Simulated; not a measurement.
# SnSe2: Wannier functions and tight-binding models, part 3 of 4

Where do the localised orbitals of SnSe2 sit, how far are they spread, and how do the settings change that? The runs, in order: PBE, anion s p, 6×6×4; PBE, anion s p, 6×6×2; PBE, anion s p, 12×12×4; PBE, anion p, 6×6×4; PBE, all s p, disentangled, 6×6×4; PBE, cation s and anion p, disentangled, 6×6×4; r2SCAN, anion s p, 6×6×4; r2SCAN, cation s and anion p, disentangled, 6×6×4; r2SCAN, all s p, disentangled, 6×6×4; HSE06, anion s p, 6×6×4; HSE06, anion p, 6×6×4 (level, trial orbitals, Wannier mesh).

Plane waves, PAW; no spin-orbit coupling unless a run is so named. Earlier steps stand in the parts before.

**7. PBE, cation s and anion p, disentangled, 6×6×4**

File input.yaml:

```yaml
crystal:
  lattice:
    - [3.8251638426, 0.0, 0.0]
    - [-1.9125819213, 3.3126890613, 0.0]
    - [0.0, 0.0, 6.2270560849]
  atoms:
    - { symbol: Sn, position: [0.0, 0.0, 0.0] }
    - { symbol: Se, position: [0.3333333333, 0.6666666667, 0.2530760455] }
    - { symbol: Se, position: [0.6666666667, 0.3333333333, 0.7469239545] }
kpoints:
  mp_grid: { grid: [6, 6, 4] }
  band_path:
    path:
      - [[0.0, 0.0, 0.0], [0.5, 4.364904629449e-17, 6.875310488321e-18], [0.3333333333333, 0.3333333333333, 4.583540325547e-18], [0.0, 0.0, 0.0], [-8.590967314973e-35, 4.406000089684e-35, 0.5], [0.5, 4.298744022052e-17, 0.5], [0.3333333333333, 0.3333333333333, 0.5], [-8.590967314973e-35, 4.406000089684e-35, 0.5]]
      - [[0.5, 4.298744022052e-17, 0.5], [0.5, 4.364904629449e-17, 6.875310488321e-18]]
      - [[0.3333333333333, 0.3333333333333, 0.5], [0.3333333333333, 0.3333333333333, 4.583540325547e-18]]
    npoints: 10
hamiltonian:
  xc: pbe
scf:
  occupations: { method: fixed }
  n_extra_bands: 7
output:
  forces: false
  stress: false
  eigenvalues: true
  wannier:
    kmesh: [6, 6, 4]
    projections: [{ species: Sn, l: s, shell: 5 }, { species: Se, l: p, shell: 4 }]
    minimise: true
    write_hr: true
    conv_tol: 1.0e-08
    max_iter: 3000
    disentanglement: { window: [-2.25, 20.54], frozen_window: [0.75, 9.34] }
```

Launch:

```sh
dft run input.yaml --threads 4 --pin off --max-ram 3686MiB --backend cpu --events-out ev --progress --plain --runs-dir out
```

What it wrote:

```text
Warning: RAYON_NUM_THREADS=4 ignored (pool sized by the plan → 4); use --threads N
scf.n_extra_bands = 7 over 23 filled bands (N_el = 46.0): the run solves 30 bands
Engine: dft, aarch64-unknown-linux-gnu
Pseudopotentials: kind: paw
Pseudopotential: Sn, paw, valence charge 14, recommended cutoff 420 eV (normal), Sn.paw
Pseudopotential: Se, paw, valence charge 16, recommended cutoff 420 eV (normal), Se.paw
Functional definition: PBE
  parameter kappa = 0.804
  parameter beta = 0.06672455060314922
  exchange = pbe_x(kappa = kappa, mu = beta*pi^2/3)
  correlation = pbe_c(beta = beta)
Crystal: 3 atoms, lattice volume = 78.907 Å³
Basis set: ecut = 420 eV, 1545 PW (Γ)
Bands: 30, of which v1, the nominal top of the filled ones, is band 23 counted from 1 (22 counted from 0)
Symmetry: 12 space group operations
Space group: P-3m1 (ITA 164), of the structure as read, at distance tolerance 4.3e-5 Å
k-points: 24 of 144
Non-local potential: Sn, projectors of the file, l = 0: 2, l = 1: 2, l = 2: 2, l = 3: 2
Non-local potential: Se, projectors of the file, l = 0: 2, l = 1: 2, l = 2: 3, l = 3: 1
PAW form: soft (Blöchl's): semilocal exchange-correlation on the pseudo side does not see the compensation charge
PAW one-centre angular grid: Sn, 590 points (default); XC on 64 Gauss nodes
PAW one-centre angular grid: Se, 590 points (default); XC on 64 Gauss nodes
Initial density: superposition of atomic densities (neutral atoms: chi_scale 0, normalization atom), corrected by the library's trained network
Initial wavefunctions: pseudopotential atomic-orbital guess
Functional: x = pbe(κ = 0.804, μ = 0.2195149727645171), c = pbe(β = 0.06672455060314922)
SCF iter   1: F=—  HF=-16963.338687 eV  |F-HF|=—  |Δ(HF+E_count)|=         —  Δρ=1.60e-3  dr2=3.26e-3  ethr=1.77e-3  ⟨swp⟩=5.0  Hψ=2593  notcnv=0  defer=114
preconditioner: auto → Resta (q_TF=auto, 2.494 Å⁻¹)  ε∞=2.5  [insulator: Δε(μ)=0.799 eV  Ē_g=17.306 eV  n_scr=22 (ndim 8)  ℏωp=21.3 eV  f_vac=0.078  ε∞_Penn≈2.5]
SCF iter   2: F=—  HF=-16963.337410 eV  |F-HF|=—  |Δ(HF+E_count)|=   1.28e-3  Δρ=6.86e-4  dr2=2.28e-4  ethr=7.09e-6  ⟨swp⟩=3.0  Hψ=1505  notcnv=0  defer=117
SCF iter   3: F=—  HF=-16963.337499 eV  |F-HF|=—  |Δ(HF+E_count)|=   8.93e-5  Δρ=3.71e-4  dr2=5.94e-5  ethr=4.96e-7  ⟨swp⟩=2.0  Hψ=1265  notcnv=0  defer=117
SCF iter   4: F=—  HF=-16963.337556 eV  |F-HF|=—  |Δ(HF+E_count)|=   5.71e-5  Δρ=8.45e-5  dr2=3.68e-6  ethr=1.29e-7  ⟨swp⟩=2.0  Hψ=861  notcnv=0  defer=69
SCF iter   5: F=—  HF=-16963.337560 eV  |F-HF|=—  |Δ(HF+E_count)|=   3.88e-6  Δρ=1.64e-5  dr2=2.30e-7  ethr=8.00e-9  ⟨swp⟩=2.1  Hψ=1158  notcnv=0  defer=78
SCF iter   6: F=-16963.337561 eV  HF=-16963.337561 eV  |F-HF|=3.30e-8  |Δ(HF+E_count)|=   3.14e-7  Δρ=5.19e-6  dr2=2.53e-8  ethr=2.17e-10  ⟨swp⟩=9.0  Hψ=3539  notcnv=0
SCF 1 converged in 6 iterations: F = -16963.337561 eV  dr2 = 2.53e-8
NSCF: frozen V_eff on 93 k-points
NSCF: frozen V_eff on 27 k-points
the Wannier pass solved 27 of the 144 points of its mesh, and has the states at the others by symmetry: states obtained by the crystal's operations at points that were solved too leave a residual of 2.31e-13 eV (read by the count's bands and the next), within 1.11e-5 eV
NSCF: frozen V_eff on 27 k-points
the Wannier pass solved 27 of the 144 points of its mesh, and has the states at the others by symmetry: states obtained by the crystal's operations at points that were solved too leave a residual of 3.70e-13 eV (read by the count's bands and the next), within 1.11e-5 eV
NSCF: frozen V_eff on 27 k-points
the Wannier pass solved 27 of the 144 points of its mesh, and has the states at the others by symmetry: states obtained by the crystal's operations at points that were solved too leave a residual of 2.94e-13 eV (read by the count's bands and the next), within 1.11e-5 eV
SCF converged after 6 iterations
Free energy (F): -16963.337561 eV
Harris-Foulkes:  -16963.337561 eV  (|F-HF|=3.30e-8)
Internal energy: -16963.337561 eV  (E = F + TS)
E sigma→0 (E₀):  -16963.337561 eV
Fermi energy:    7.749226 eV
--- Per-component energies (eV) ---
  E_band       = -870.170377
  E_kinetic    = 424.986531
  E_local      = -6107.307936  (includes V_loc(G=0)·N_el)
  E_nonlocal   = -1222.412883
  E_hartree    = 3125.403425
  E_xc         = -589.819914
  E_vxc        = -291.312995  (∫ρ·V_xc dr)
  E_paw        = -7963.778332  (= ΣΔE_a)
  E_vpaw       = 75.074671  (= ΣTr[D̂ρ^β])
  E_aug_tail   = -0.001229  (compensation charges beyond the density's cutoff)
  E_ewald      = -4630.407223
  E_smearing   = -0.000000  (= −TS)
  E_closure    = -0.000000  (closes the sum)
  Σ components = -16963.337561   (vs F -16963.337561, Δ=0.00e0)
--- Band table (eV; the first three rows and the last of 24) ---
  k-point 0: bands = ["-38.9771", "-38.9771", "-38.9771", "-38.9771", "-38.9526", "-38.9526", "-38.9521", "-38.9521", "-38.9429", "-38.9427", "-13.4271", "-13.4271", "-13.3920", "-13.3798", "-13.3798", "-5.9711", "-4.3493", "1.6706", "7.2344", "7.2344", "7.5027", "7.5027", "7.6764", "8.8080", "10.8711", "12.4532", "12.4532", "15.8475", "16.8031", "16.8031"]
  k-point 1: bands = ["-38.9771", "-38.9771", "-38.9771", "-38.9771", "-38.9525", "-38.9525", "-38.9522", "-38.9522", "-38.9428", "-38.9427", "-13.4271", "-13.4271", "-13.3920", "-13.3798", "-13.3798", "-5.8902", "-4.5114", "2.0524", "6.5518", "7.1759", "7.1759", "7.5906", "7.5906", "9.6880", "10.8557", "12.3206", "12.3206", "15.9893", "16.4884", "16.4884"]
  k-point 2: bands = ["-38.9771", "-38.9771", "-38.9771", "-38.9771", "-38.9524", "-38.9524", "-38.9523", "-38.9523", "-38.9428", "-38.9427", "-13.4271", "-13.4271", "-13.3919", "-13.3798", "-13.3798", "-5.7904", "-4.6877", "2.5297", "5.7074", "7.1358", "7.1358", "7.6611", "7.6611", "10.2442", "10.7827", "12.1948", "12.1948", "15.7343", "16.2570", "16.2570"]
  k-point 23: bands = ["-38.9768", "-38.9768", "-38.9768", "-38.9768", "-38.9525", "-38.9525", "-38.9525", "-38.9524", "-38.9424", "-38.9424", "-13.4428", "-13.4428", "-13.3795", "-13.3795", "-13.3614", "-3.9639", "-3.9639", "0.5875", "3.7444", "3.7444", "4.2019", "7.3966", "7.3966", "10.1239", "12.3290", "12.3290", "13.8430", "16.1000", "16.9480", "16.9658"]
Wannier search: line search 1 of at most 3000: gauge-dependent spread (as the search counts it) 0.6807876 Å², largest recent change 4.3e-1 Å² and fall left 3.6e-4 Å² against conv_tol 1.0e-8 Å², 0 stops escaped
```

It took 8.5 s on 4 threads of Arm Neoverse V2, shared host; peak memory 0.48 GiB.

The windows are typed on the program's own energy scale, on which the last band filled by count tops at 7.80 eV.

The head of wannier.spreads.toml:

```toml
omega_i_ang2 = 17.637454313781703
omega_d_ang2 = 0.008963377667361995
omega_od_ang2 = 0.6318274265929509
omega_total_ang2 = 18.278245118042015
least_projectability = 0.41423045261135943
b_vectors_match_mmn = true
n_iter = 25
converged = true
rejected_fitted_steps = 0
dis_converged = true
dis_n_iter = 70
dis_n_moved = 0
dis_level_miss = 0.007323898026588274
```

The functions (centres in Å, on-site energies from the top of the filled bands):

```
n       x      y      z  spread (Å²)  on-site (eV)  nearest atoms  distance (Å)
1   0.000  0.000  0.000        3.160        -2.155            Sn1          0.00
2  -0.114  2.274  1.391        2.520        -2.080            Se2          0.23
3   0.114  2.274  1.391        2.520        -2.080            Se2          0.23
4   0.000  2.077  1.391        2.520        -2.080            Se2          0.23
5   2.026  1.039  4.836        2.520        -2.080            Se3          0.23
6   1.799  1.039  4.836        2.520        -2.080            Se3          0.23
7   1.913  1.236  4.836        2.520        -2.080            Se3          0.23
```

The largest hoppings ⟨m, 0|H|n, R⟩, one of each Hermitian pair (signs follow the phases of the functions):

```
m  n       R  distance (Å)  t (eV)
7  1   1 1 1          2.50  -1.649
1  4   0 0 0          2.50   1.649
2  1   0 1 0          2.50   1.649
5  1   1 0 1          2.50  -1.649
3  1   1 1 0          2.50  -1.649
6  1   0 0 1          2.50   1.649
5  2  1 -1 1          5.00  -0.520
7  4   1 1 1          5.00  -0.520
```

Interpolated bands at the corners of the path, eV from the top of the filled bands:

```
point     e1     e2     e3     e4     e5     e6    e7
    Γ  -6.12  -0.56  -0.56  -0.29  -0.29  -0.12  1.01
    M  -7.06  -4.32  -2.88  -2.46  -1.25  -0.26  1.16
    K  -7.27  -3.54  -3.54  -3.22  -1.54  -1.54  1.25
    Γ  -6.12  -0.56  -0.56  -0.29  -0.29  -0.12  1.01
    A  -5.27  -2.09  -0.66  -0.66  -0.13  -0.13  2.65
    L  -7.18  -4.76  -2.29  -1.99  -0.83  -0.66  0.74
    H  -7.21  -4.05  -4.05  -3.59  -0.40  -0.40  2.35
    A  -5.27  -2.09  -0.66  -0.66  -0.13  -0.13  2.65
    L  -7.18  -4.76  -2.29  -1.99  -0.83  -0.66  0.74
    M  -7.06  -4.32  -2.88  -2.46  -1.25  -0.26  1.16
    H  -7.21  -4.05  -4.05  -3.59  -0.40  -0.40  2.35
    K  -7.27  -3.54  -3.54  -3.22  -1.54  -1.54  1.25
```

Along the path each interpolated band stays within 0.00, 0.04, 0.03, 0.02, 0.04, 0.03, 0.20 eV of the nearest computed level, from the lowest band up; bands outside the frozen window needn't match, and between the mesh's points a coarse mesh lets the others stray too.

**8. r2SCAN, anion s p, 6×6×4**

input.yaml: that of step 7 with these lines changed.

```diff
@@ -18,6 +18,6 @@
 hamiltonian:
-  xc: pbe
+  xc: r2scan
 scf:
   occupations: { method: fixed }
-  n_extra_bands: 7
+  n_extra_bands: 6
 output:
@@ -28,3 +28,3 @@
     kmesh: [6, 6, 4]
-    projections: [{ species: Sn, l: s, shell: 5 }, { species: Se, l: p, shell: 4 }]
+    projections: [{ species: Se, l: s, shell: 4 }, { species: Se, l: p, shell: 4 }]
     minimise: true
@@ -33,2 +33,5 @@
     max_iter: 3000
-    disentanglement: { window: [-2.25, 20.54], frozen_window: [0.75, 9.34] }
+  write_density: true
+  write_potential: true
+  elf: true
+  volumetric_format: npy
```

Launch:

```sh
dft run input.yaml --threads 4 --pin off --max-ram 3686MiB --backend cpu --events-out ev --progress --plain --runs-dir out
```

What it wrote:

```text
Warning: RAYON_NUM_THREADS=4 ignored (pool sized by the plan → 4); use --threads N
scf.n_extra_bands = 6 over 23 filled bands (N_el = 46.0): the run solves 29 bands
[... 2 set-up lines as earlier in the session ...]
Pseudopotential: Sn, paw, valence charge 14, recommended cutoff 500 eV (meta_gga), Sn.paw
Pseudopotential: Se, paw, valence charge 16, recommended cutoff 500 eV (meta_gga), Se.paw
Functional definition: r2SCAN
  parameter k0 = 0.174
  parameter k1 = 0.065
  parameter a1 = 4.9479
  exchange = r2scan_x(k0 = k0, k1 = k1, a1 = a1)
  correlation = r2scan_c
Crystal: 3 atoms, lattice volume = 78.907 Å³
Basis set: ecut = 500 eV, 1985 PW (Γ), exchange–correlation on 120×120×192 points (64 copies of the dense FFT grid, shifted against one another)
Bands: 29, of which v1, the nominal top of the filled ones, is band 23 counted from 1 (22 counted from 0)
[... 2 set-up lines as earlier in the session ...]
k-points: 24 of 144
[... 3 set-up lines as earlier in the session ...]
PAW frozen core: Sn, regenerated for the run's functional (the file was generated under x = pbe(κ = 0.804, μ = 0.2195149727645171), c = pbe(β = 0.06672455060314922))
PAW frozen core: Se, regenerated for the run's functional (the file was generated under x = pbe(κ = 0.804, μ = 0.2195149727645171), c = pbe(β = 0.06672455060314922))
PAW one-centre angular grid: Sn, 590 points (default); XC on 249 of its mesh's 2787 points in the sphere
PAW one-centre angular grid: Se, 590 points (default); XC on 160 Gauss nodes
[... 2 set-up lines as earlier in the session ...]
Functional: x = r2scan, c = r2scan; τ floored in thin density (d = 2e-4 eV/Å³)
SCF iter   1: F=—  HF=-16996.137690 eV  |F-HF|=—  |Δ(HF+E_count)|=         —  Δρ=6.65e-3  dr2=5.80e-2  dr2_τ=7.04e-3  ethr=1.77e-3  ⟨swp⟩=5.0  Hψ=2537  notcnv=0  defer=91
preconditioner: auto → Resta (q_TF=auto, 2.494 Å⁻¹)  ε∞=2.5  [insulator: Δε(μ)=1.104 eV  Ē_g=17.509 eV  n_scr=22 (ndim 8)  ℏωp=21.3 eV  f_vac=0.077  ε∞_Penn≈2.5]
SCF iter   2: F=—  HF=-16996.150755 eV  |F-HF|=—  |Δ(HF+E_count)|=   1.31e-2  Δρ=3.00e-3  dr2=4.87e-3  dr2_τ=2.43e-4  ethr=1.26e-4  ⟨swp⟩=2.6  Hψ=1338  notcnv=0  defer=92
SCF iter   3: F=—  HF=-16996.151262 eV  |F-HF|=—  |Δ(HF+E_count)|=   5.07e-4  Δρ=1.22e-3  dr2=8.07e-4  dr2_τ=1.48e-5  ethr=1.06e-5  ⟨swp⟩=3.0  Hψ=1247  notcnv=0  defer=93
SCF iter   4: F=—  HF=-16996.151362 eV  |F-HF|=—  |Δ(HF+E_count)|=   1.00e-4  Δρ=2.18e-4  dr2=2.24e-5  dr2_τ=1.00e-6  ethr=1.75e-6  ⟨swp⟩=2.0  Hψ=898  notcnv=0  defer=93
SCF iter   5: F=—  HF=-16996.151367 eV  |F-HF|=—  |Δ(HF+E_count)|=   4.21e-6  Δρ=6.89e-5  dr2=2.44e-6  dr2_τ=6.11e-8  ethr=4.87e-8  ⟨swp⟩=2.0  Hψ=1202  notcnv=0  defer=34
SCF iter   6: F=-16996.151368 eV  HF=-16996.151368 eV  |F-HF|=1.07e-8  |Δ(HF+E_count)|=   1.61e-6  Δρ=7.99e-6  dr2=6.11e-8  dr2_τ=6.92e-10  ethr=2.17e-10  ⟨swp⟩=8.0  Hψ=3340  notcnv=0
SCF 1 converged in 6 iterations: F = -16996.151368 eV  dr2 = 6.11e-8
NSCF: frozen V_eff on 93 k-points
NSCF: frozen V_eff on 27 k-points
the Wannier pass solved 27 of the 144 points of its mesh, and has the states at the others by symmetry: states obtained by the crystal's operations at points that were solved too leave a residual of 3.19e-13 eV (read by the count's bands and the next), within 1.11e-5 eV
SCF converged after 6 iterations
Free energy (F): -16996.151368 eV
Harris-Foulkes:  -16996.151368 eV  (|F-HF|=1.07e-8)
Internal energy: -16996.151368 eV  (E = F + TS)
E sigma→0 (E₀):  -16996.151368 eV
Fermi energy:    7.448907 eV
--- Per-component energies (eV) ---
  E_band       = -907.687551
  E_kinetic    = 424.734476
  E_local      = -6107.659782  (includes V_loc(G=0)·N_el)
  E_nonlocal   = -1222.005169
  E_hartree    = 3126.574274
  E_xc         = -569.671352
  E_vxc        = -313.843983  (∫ρ·V_xc dr)
  E_paw        = -8014.921950  (= ΣΔE_a)
  E_vpaw       = 41.255627  (= ΣTr[D̂ρ^β])
  E_aug_tail   = -0.000420  (compensation charges beyond the density's cutoff)
  E_vtau       = 16.688885  (kinetic-family band-sum trace: ∫τ·v_τ [+ j·A + Jᵃ·Aᵃ] dr)
  E_ewald      = -4630.407223
  E_core_change = -2.794221  (= ΣΔE_core)
  E_smearing   = -0.000000  (= −TS)
  E_closure    = -0.000000  (closes the sum)
  Σ components = -16996.151368   (vs F -16996.151368, Δ=0.00e0)
--- Band table (eV; the first three rows and the last of 24) ---
  k-point 0: bands = ["-40.0094", "-40.0094", "-40.0094", "-40.0094", "-39.9843", "-39.9843", "-39.9837", "-39.9837", "-39.9729", "-39.9727", "-14.4324", "-14.4324", "-14.3894", "-14.3790", "-14.3790", "-6.7600", "-5.0695", "1.3328", "6.9186", "6.9186", "7.1976", "7.1976", "7.3924", "8.9425", "11.0823", "12.5647", "12.5647", "16.1971", "17.0935"]
  k-point 1: bands = ["-40.0094", "-40.0094", "-40.0094", "-40.0094", "-39.9842", "-39.9842", "-39.9838", "-39.9838", "-39.9729", "-39.9727", "-14.4324", "-14.4324", "-14.3894", "-14.3790", "-14.3790", "-6.6761", "-5.2371", "1.7450", "6.2865", "6.8582", "6.8582", "7.2866", "7.2866", "9.7752", "11.0721", "12.4284", "12.4284", "16.3149", "16.7701"]
  k-point 2: bands = ["-40.0094", "-40.0094", "-40.0094", "-40.0094", "-39.9841", "-39.9841", "-39.9839", "-39.9839", "-39.9728", "-39.9728", "-14.4324", "-14.4324", "-14.3893", "-14.3790", "-14.3790", "-6.5726", "-5.4195", "2.2724", "5.3849", "6.8165", "6.8165", "7.3578", "7.3578", "10.3251", "11.0195", "12.2994", "12.2994", "16.0856", "16.5316"]
  k-point 23: bands = ["-40.0090", "-40.0090", "-40.0089", "-40.0089", "-39.9842", "-39.9842", "-39.9842", "-39.9841", "-39.9724", "-39.9724", "-14.4511", "-14.4511", "-14.3786", "-14.3786", "-14.3582", "-4.6610", "-4.6610", "0.1878", "3.3742", "3.3742", "3.8223", "7.0947", "7.0947", "10.1273", "12.5472", "12.5472", "14.0341", "16.3517", "17.2768"]
Wannier search: line search 1 of at most 3000: gauge-dependent spread (as the search counts it) 4.8064801 Å², largest recent change 1.1e0 Å² and fall left 7.1e-2 Å² against conv_tol 1.0e-8 Å², 0 stops escaped
```

It took 5.8 s on 4 threads of Arm Neoverse V2, shared host; peak memory 0.56 GiB.

wannier.win names the bands that the functions span: 16-23 (counted from 1; 23 are filled).

The head of wannier.spreads.toml:

```toml
omega_i_ang2 = 13.424521857044283
omega_d_ang2 = 0.02774086268392629
omega_od_ang2 = 1.6305748144225607
omega_total_ang2 = 15.08283753415077
least_projectability = 0.5737221900063068
b_vectors_match_mmn = true
n_iter = 25
converged = true
rejected_fitted_steps = 0
```

The functions (centres in Å, on-site energies from the top of the filled bands):

```
n       x      y      z  spread (Å²)  on-site (eV)  nearest atoms  distance (Å)
1   0.000  2.208  1.991        1.765        -5.745            Se2          0.42
2   1.913  1.104  4.236        1.765        -5.745            Se3          0.42
3   0.634  2.575  1.089        1.925        -5.070            Se2          0.88
4  -0.634  2.575  1.089        1.925        -5.070            Se2          0.88
5   0.000  1.476  1.089        1.925        -5.070            Se2          0.88
6   1.278  0.738  5.138        1.925        -5.070            Se3          0.88
7   2.547  0.738  5.138        1.925        -5.070            Se3          0.88
8   1.913  1.837  5.138        1.925        -5.070            Se3          0.88
```

Along the path each interpolated band stays within 0.01, 0.00, 0.02, 0.08, 0.04, 0.05, 0.04, 0.03 eV of the nearest computed level, from the lowest band up.

**9. r2SCAN, cation s and anion p, disentangled, 6×6×4**

input.yaml: that of step 8 with these lines changed.

```diff
@@ -21,3 +21,3 @@
   occupations: { method: fixed }
-  n_extra_bands: 6
+  n_extra_bands: 7
 output:
@@ -28,3 +28,3 @@
     kmesh: [6, 6, 4]
-    projections: [{ species: Se, l: s, shell: 4 }, { species: Se, l: p, shell: 4 }]
+    projections: [{ species: Sn, l: s, shell: 5 }, { species: Se, l: p, shell: 4 }]
     minimise: true
@@ -33,5 +33,2 @@
     max_iter: 3000
-  write_density: true
-  write_potential: true
-  elf: true
-  volumetric_format: npy
+    disentanglement: { window: [-2.55, 20.51], frozen_window: [0.45, 9.31] }
```

Launch:

```sh
dft run input.yaml --threads 4 --pin off --max-ram 3686MiB --backend cpu --events-out ev --progress --plain --runs-dir out
```

What it wrote, shortened:

```text
Warning: RAYON_NUM_THREADS=4 ignored (pool sized by the plan → 4); use --threads N
scf.n_extra_bands = 7 over 23 filled bands (N_el = 46.0): the run solves 30 bands
[...]
[... 4 set-up lines as earlier in the session ...]
[...]
Crystal: 3 atoms, lattice volume = 78.907 Å³
[...]
SCF converged after 6 iterations
Free energy (F): -16996.151368 eV
[...]
E sigma→0 (E₀):  -16996.151368 eV
Fermi energy:    7.448899 eV
[...]
--- Band table (eV; the first three rows and the last of 24) ---
[...]
Wannier search: line search 1 of at most 3000: gauge-dependent spread (as the search counts it) 0.6301943 Å², largest recent change 4.1e-1 Å² and fall left 3.1e-4 Å² against conv_tol 1.0e-8 Å², 0 stops escaped
```

It took 14 s on 4 threads of Arm Neoverse V2, shared host; peak memory 0.65 GiB.

The windows are typed on the program's own energy scale, on which the last band filled by count tops at 7.50 eV.

The head of wannier.spreads.toml:

```toml
omega_i_ang2 = 17.27112651524881
omega_d_ang2 = 0.00787950694028341
omega_od_ang2 = 0.593947630305876
omega_total_ang2 = 17.87295365249497
least_projectability = 0.4157957673176913
b_vectors_match_mmn = true
n_iter = 25
converged = true
rejected_fitted_steps = 0
dis_converged = true
dis_n_iter = 69
dis_n_moved = 0
dis_level_miss = 0.007387605757012931
```

The functions (centres in Å, on-site energies from the top of the filled bands):

```
n       x      y      z  spread (Å²)  on-site (eV)  nearest atoms  distance (Å)
1   0.000  0.000  0.000        3.151        -1.871            Sn1          0.00
2  -0.108  2.271  1.397        2.454        -2.116            Se2          0.22
3   0.108  2.271  1.397        2.454        -2.116            Se2          0.22
4   0.000  2.084  1.397        2.454        -2.116            Se2          0.22
5   2.021  1.042  4.830        2.454        -2.116            Se3          0.22
6   1.804  1.042  4.830        2.454        -2.116            Se3          0.22
7   1.913  1.229  4.830        2.454        -2.116            Se3          0.22
```

Along the path each interpolated band stays within 0.00, 0.04, 0.02, 0.02, 0.03, 0.02, 0.19 eV of the nearest computed level, from the lowest band up; bands outside the frozen window needn't match, and between the mesh's points a coarse mesh lets the others stray too.

[end of part 3 of 4]
